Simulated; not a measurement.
**TiB2 (P6/mmm): single point from a YAML input**

A script is to give a single point from a YAML input; the system is TiB2 (P6/mmm).

Program: the Python package of the program. Level of theory: DFT LDA, plane waves, PAW. These are calculated values, not measurements.

**1. The structure**

It takes space group P6/mmm (No. 191, hexagonal). Conventional cell: a = 3.029 Å, b = 3.029 Å, c = 3.228 Å, α = 90.00°, β = 90.00°, γ = 120.00°. Ti (site symmetry 6/mmm) has 12 B at 2.38 Å as nearest neighbours. B (site symmetry -6m2) is surrounded by 3 B at 1.75 Å and 6 Ti at 2.38 Å.

The script holds or builds the structure itself.

**2. Script**

The input, yaml_run_tib2.py:

```python
import dft as az
import numpy as np

INPUT = """
crystal:
  lattice:
    - [3.0292, 0.0, 0.0]
    - [-1.5146, 2.623364, 0.0]
    - [0.0, 0.0, 3.2284]
  atoms:
    - { symbol: Ti, position: [0.0, 0.0, 0.0] }
    - { symbol: B, position: [0.333333, 0.666667, 0.5] }
    - { symbol: B, position: [0.666667, 0.333333, 0.5] }
kpoints:
  mp_grid: { kspacing: 0.3 }
hamiltonian:
  xc: lda
scf:
  occupations: { method: fermi_dirac, width: 0.1 }
basis:
  ecutwfc: "31 Ry"
output:
  forces: true
  stress: true
"""

planned = az.Session.from_yaml(INPUT).plan(threads=1, pin="off")
res = planned.execute()
report = res.report

print("%-22s %14.5f eV" % ("F = E - TS", report["free_energy_ev"]))
print("%-22s %14.5f eV" % ("E", report["internal_energy_ev"]))
print("%-22s %14.5f eV" % ("Harris-Foulkes", report["harris_foulkes_ev"]))
print("%-22s %14.5f eV" % ("Fermi level", report["fermi_energy_ev"]))

stress = np.array(report["stress_gpa"])
print(f"pressure {np.trace(stress) / 3:.3f} GPa")
print("stress tensor, GPa, positive in compression")
print(np.round(stress, 3) + 0.0)

used = report["setup"]
print("cutoffs (eV):", used["ecut_ev"], used["ecutrho_ev"], " FFT grid:", used["fft_dense"])
print("cell volume {:.3f} A^3, {} symmetry operations".format(used["cell_volume_ang3"], used["n_sym_ops"]))

terms = report["components"]
print({name: round(terms[name], 3) for name in ("e_kinetic", "e_hartree", "e_xc", "e_local", "e_nonlocal", "e_ewald", "e_paw") if name in terms})
```

**3. Launch**

On the command line:

```bash
$ python yaml_run_tib2.py
```

Output:

```text
DeckWarning: the atoms were moved onto the symmetric positions of the space group found under crystal.symmetry.tolerance 1.0e-5 (fractional; no operation is sought that the atoms, as they stand in a round, miss by more than twice it, and no atom is moved by as much as it), and the run uses the moved positions. Before a round's move an operation carried an atom to 3.03e-6 Å from where it should land, the largest such distance. Atom 1 (counting from 0) moved farthest, by 1.75e-6 Å; the longest move in fractions of the cell, of whichever atom, is 0.04 of the tolerance, in 1 round. To run the atoms as typed, lower crystal.symmetry.tolerance until the operations that they miss are no longer [...]
F = E - TS                -2753.27044 eV
E                         -2753.26157 eV
Harris-Foulkes            -2753.27044 eV
Fermi level                  14.89406 eV
pressure -11.274 GPa
stress tensor, GPa, positive in compression
[[-10.509   0.      0.   ]
 [  0.    -10.509   0.   ]
 [  0.      0.    -12.803]]
cutoffs (eV): 421.77648681281397 1687.1059472512559  FFT grid: [24, 24, 24]
cell volume 25.655 A^3, 24 symmetry operations
{'e_kinetic': 376.049, 'e_hartree': 333.836, 'e_xc': -164.046, 'e_local': -793.2, 'e_nonlocal': 33.869, 'e_ewald': -1396.183, 'e_paw': -1144.003}
```

(Warnings from the package without file and line, shortened.)

Wall time 1.3 s (1 thread of Arm Neoverse V1, shared host); peak memory 0.34 GiB.

**4. What the engine kept of the run**

From the engine's report, whether the script printed it or not:

```tsv
item	value
SCF cycles in all	6
k-points solved	40
plane waves	503
bands	13
valence electrons	18
free energy (eV)	-2753.27044
Fermi level (eV)	14.894
lowest empty less highest filled level on the mesh, by band count (eV)	-0.524
pressure (GPa; positive when compressed)	-11.27
```

**5. Outcome**

```
       quantity                              value
    free energy  -2753.2704 eV (-917.7568 eV/atom)
gap on the mesh                               none
       pressure                         -11.27 GPa
  largest force                         0.000 eV/Å
```

**Reading.** Filled and empty levels meet on the mesh: no gap at this level. The pressure of -11.3 GPa means that the cell would shrink if relaxed at this level. All forces vanish by symmetry. Reading the output:
- The energy terms are those on the plane-wave grid, with the one-centre PAW part apart; the terms shown are only some of the summands, so they needn't add up to F.
- For a metal this k-point mesh is coarse: on a finer one energies can move by several to tens of meV an atom and pressures by half a GPa or more, differences at one mesh by less.
- Only differences from the Fermi energy are physical; the zero of the scale is a convention.
- At these settings the cell as given stands under about -11 GPa, so it isn't at this functional's equilibrium volume.
